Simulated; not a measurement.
# Li3Al: further runs on a relaxed guess, part 3 of 4

Aim: for this structure of Li3Al, see whether it has a gap, which orbitals make up the states near it and how charge is shared, tighten the relaxation, compute its phonons and get its elastic tensor.

DFT PBE, scalar-relativistic, plane waves, PAW. The steps go on from the part before.

**4. Linear response at Γ**

Input file input.yaml:

```yaml
crystal:
  lattice:
    - [2.9067982666, 0.0, 0.0]
    - [-1.4533991333, 2.5173611426, 0.0]
    - [0.0, 0.0, 9.718330097]
  atoms:
    - { symbol: Li, position: [0.0, 0.0, 0.5] }
    - { symbol: Li, position: [0.6666666667, 0.3333333333, 0.2367457877] }
    - { symbol: Li, position: [0.6666666667, 0.3333333333, 0.7632542123] }
    - { symbol: Al, position: [0.0, 0.0, 0.0] }
basis:
  ecutwfc: 420
kpoints:
  mp_grid: { grid: [18, 18, 6] }
hamiltonian:
  xc: pbe
scf:
  occupations: { method: fermi_dirac, width: 0.15 }
output:
  eigenvalues: true
phonons:
  method: dfpt
  eigenvectors: true
```

Launch:

```sh
$ dft run input.yaml --threads 1 --pin off --max-ram 2560MiB --backend cpu --events-out ev --progress --plain --runs-dir out
```

What it wrote:

```text
Warning: RAYON_NUM_THREADS=1 ignored (pool sized by the plan → 1); use --threads N
Engine: dft, x86_64-unknown-linux-gnu
Pseudopotentials: kind: paw
Pseudopotential: Li, paw, valence charge 3, recommended cutoff 420 eV (normal), Li.paw
Pseudopotential: Al, paw, valence charge 3, recommended cutoff 420 eV (normal), Al.paw
Functional definition: PBE
  parameter kappa = 0.804
  parameter beta = 0.06672455060314922
  exchange = pbe_x(kappa = kappa, mu = beta*pi^2/3)
  correlation = pbe_c(beta = beta)
Crystal: 4 atoms, lattice volume = 71.114 Å³
Basis set: ecut = 420 eV, 1389 PW (Γ), exchange–correlation on 40×40×144 points (8 copies of the dense FFT grid, shifted against one another)
Bands: 10, of which v1, the nominal top of the filled ones, is band 6 counted from 1 (5 counted from 0)
Symmetry: 12 space group operations
k-points: 524 of 1944 (irreducible under 2 space group operations, time reversal used)
Non-local potential: Li, projectors of the file, l = 0: 3, l = 1: 2, l = 2: 1
Non-local potential: Al, projectors of the file, l = 0: 2, l = 1: 2, l = 2: 1
PAW form: soft (Blöchl's): semilocal exchange-correlation on the pseudo side does not see the compensation charge
PAW one-centre angular grid: Li, 110 points (default); XC on 64 Gauss nodes
PAW one-centre angular grid: Al, 110 points (default); XC on 64 Gauss nodes
Initial density: superposition of atomic densities (neutral atoms: chi_scale 0, normalization atom), corrected by the library's trained network
Initial wavefunctions: pseudopotential atomic-orbital guess
Functional: x = pbe(κ = 0.804, μ = 0.2195149727645171), c = pbe(β = 0.06672455060314922)
SCF iter   1: F=—  HF=-1151.813320 eV  |F-HF|=—  |Δ(HF+E_count)|=         —  Δρ=2.41e-3  dr2=5.30e-2  ethr=1.77e-3  ⟨swp⟩=5.1  Hψ=32652  notcnv=0
preconditioner: auto → none  [metal: Δε(μ)=0.015 eV  Ē_g=5.629 eV  σ=0.150 eV  W_gap=0.02  n_scr=6 (ndim 8)  ℏωp=10.8 eV  f_vac=0.000  D(μ)=1.53/eV (n_scr^D=6)  sad-step TF]
SCF iter   2: F=—  HF=-1151.809230 eV  |F-HF|=—  |Δ(HF+E_count)|=   4.09e-3  Δρ=1.36e-3  dr2=1.43e-2  ethr=4.41e-4  ⟨swp⟩=1.0  Hψ=9432  notcnv=0
SCF iter   3: F=—  HF=-1151.807981 eV  |F-HF|=—  |Δ(HF+E_count)|=   1.25e-3  Δρ=5.69e-4  dr2=4.57e-3  ethr=1.19e-4  ⟨swp⟩=1.0  Hψ=5244  notcnv=0
SCF iter   4: F=—  HF=-1151.807554 eV  |F-HF|=—  |Δ(HF+E_count)|=   4.28e-4  Δρ=1.36e-4  dr2=6.39e-5  ethr=3.81e-5  ⟨swp⟩=1.0  Hψ=5242  notcnv=0
SCF iter   5: F=—  HF=-1151.807536 eV  |F-HF|=—  |Δ(HF+E_count)|=   1.73e-5  Δρ=5.10e-5  dr2=2.33e-5  ethr=5.33e-7  ⟨swp⟩=1.0  Hψ=5266  notcnv=0
SCF iter   6: F=—  HF=-1151.807534 eV  |F-HF|=—  |Δ(HF+E_count)|=   2.60e-6  Δρ=6.69e-6  dr2=9.68e-8  ethr=1.95e-7  ⟨swp⟩=1.0  Hψ=5244  notcnv=0
SCF iter   7: F=—  HF=-1151.807534 eV  |F-HF|=—  |Δ(HF+E_count)|=   9.61e-9  Δρ=1.17e-6  dr2=1.13e-9  ethr=8.07e-10  ⟨swp⟩=1.2  Hψ=5505  notcnv=0
SCF iter   8: F=-1151.807534 eV  HF=-1151.807534 eV  |F-HF|=7.05e-12  |Δ(HF+E_count)|=  5.76e-10  Δρ=7.44e-8  dr2=9.67e-12  ethr=1.00e-12  ⟨swp⟩=4.0  Hψ=22148  notcnv=0
the search or the solves at the SCF's close seem to have found levels that the self-consistency loop had missed (the run counts 2). By its estimate they hold under 1e-12 electrons; where the run keeps them, the occupations were computed again with them
SCF 1 converged in 8 iterations: F = -1151.807534 eV  dr2 = 9.67e-12
DFPT response loops at Γ: preconditioner auto → Kerker (q_TF=auto, 2.028 Å⁻¹) (partly filled bands, converged f_vac=0.000); β = 1.00, the filter's whole step (`scf.mixing.beta` (0.50) is not read by the response loops under this deck's `scf.mixing.preconditioner`; to damp them name `kerker` or `kerker_dos`, under which they read `scf.mixing.beta`, and type it under 1.00, their step now; both keys bind the ground state too); Broyden in place of MSR1
SCF converged after 8 iterations
Free energy (F): -1151.807534 eV
Harris-Foulkes:  -1151.807534 eV  (|F-HF|=7.05e-12)
Internal energy: -1151.690406 eV  (E = F + TS)
E sigma→0 (E₀):  -1151.748970 eV
Entropy (-TS):   -0.117128 eV (-29.282 meV/atom)
Fermi energy:    2.757352 eV
--- Per-component energies (eV) ---
  E_band       = -259.957610
  E_kinetic    = 86.187887
  E_local      = -378.670406  (includes V_loc(G=0)·N_el)
  E_nonlocal   = -89.059238
  E_hartree    = 115.533713
  E_xc         = -69.946282
  E_vxc        = -67.846748  (∫ρ·V_xc dr)
  E_paw        = -530.389371  (= ΣΔE_a)
  E_vpaw       = -41.636562  (= ΣTr[D̂ρ^β])
  E_aug_tail   = 0.000037  (compensation charges beyond the density's cutoff)
  E_ewald      = -285.346746
  E_smearing   = -0.117128  (= −TS)
  E_closure    = 0.000000  (closes the sum)
  Σ components = -1151.807534   (vs F -1151.807534, Δ=0.00e0)
--- Band table (eV; the first three rows and the last of 524) ---
  k-point 0: bands = ["-43.6531", "-43.3090", "-43.3089", "-5.5826", "-0.7892", "-0.3753", "1.8009", "4.5671", "9.6144", "10.4045"]
  k-point 1: bands = ["-43.6531", "-43.3090", "-43.3089", "-5.5826", "-0.8800", "-0.2089", "1.6215", "4.8313", "8.7223", "11.3699"]
  k-point 2: bands = ["-43.6531", "-43.3090", "-43.3089", "-5.5824", "-0.9896", "0.1078", "1.2421", "5.4614", "7.6458", "12.6573"]
  k-point 523: bands = ["-43.6317", "-43.2871", "-43.2871", "-1.3568", "2.4373", "2.9374", "3.5954", "4.5682", "5.6623", "6.7880"]
--- Phonons (Γ-DFPT): 6 representative perturbations + reference, on 524 of 1944 k-points (Σ response iterations 18) ---
  k mesh reduced under 2 symmetry operations, with k and −k counted as one. Each operation leaves every solved perturbation unchanged. A smaller set is not used because it would not reduce the number of displacements times k-points to solve
  ASR residual: 4.860e-5 → 0.000e0 eV/Å²; symmetrization residual: 5.447e-7 eV/Å²
  ASR residual per site (eV/Å²): 1.71e-5 1.62e-5 1.62e-5 4.86e-5
  Γ frequencies (cm⁻¹): 0.00 0.00 0.00 77.05 77.05 155.94 155.94 167.45 167.45 219.55 306.61 350.22
  non-analytic LO–TO correction: not included (Born effective charges unavailable; polar crystals: no LO–TO splitting at Γ)
```

It took 6.7 min on 1 thread of Intel Xeon at 2.50GHz (Skylake/Cascade Lake), shared host; peak memory 1.5 GiB.

Optical levels at the zone centre, without the three acoustic modes (i: imaginary):

```csv
cm⁻¹,modes
77,2
156,2
167,2
220,1
307,1
350,1
```

Displacements in the lowest optical mode (77 cm⁻¹), eigenvector over the root of the mass, scaled so that the longest move is 1. It is one member of a degenerate level, so its direction within the level is arbitrary.

```csv
atom,x,y,z
Li1,0.00,-1.00,0.00
Li2,0.00,0.07,0.00
Li3,0.00,0.07,0.00
Al4,0.00,0.22,0.00
```

Displacements in the highest mode (350 cm⁻¹), eigenvector over the root of the mass, scaled so that the longest move is 1.

```csv
atom,x,y,z
Li1,0.00,0.00,-0.70
Li2,0.00,0.00,1.00
Li3,0.00,0.00,1.00
Al4,0.00,0.00,-0.34
```

(Part 3 of 4 ends here.)
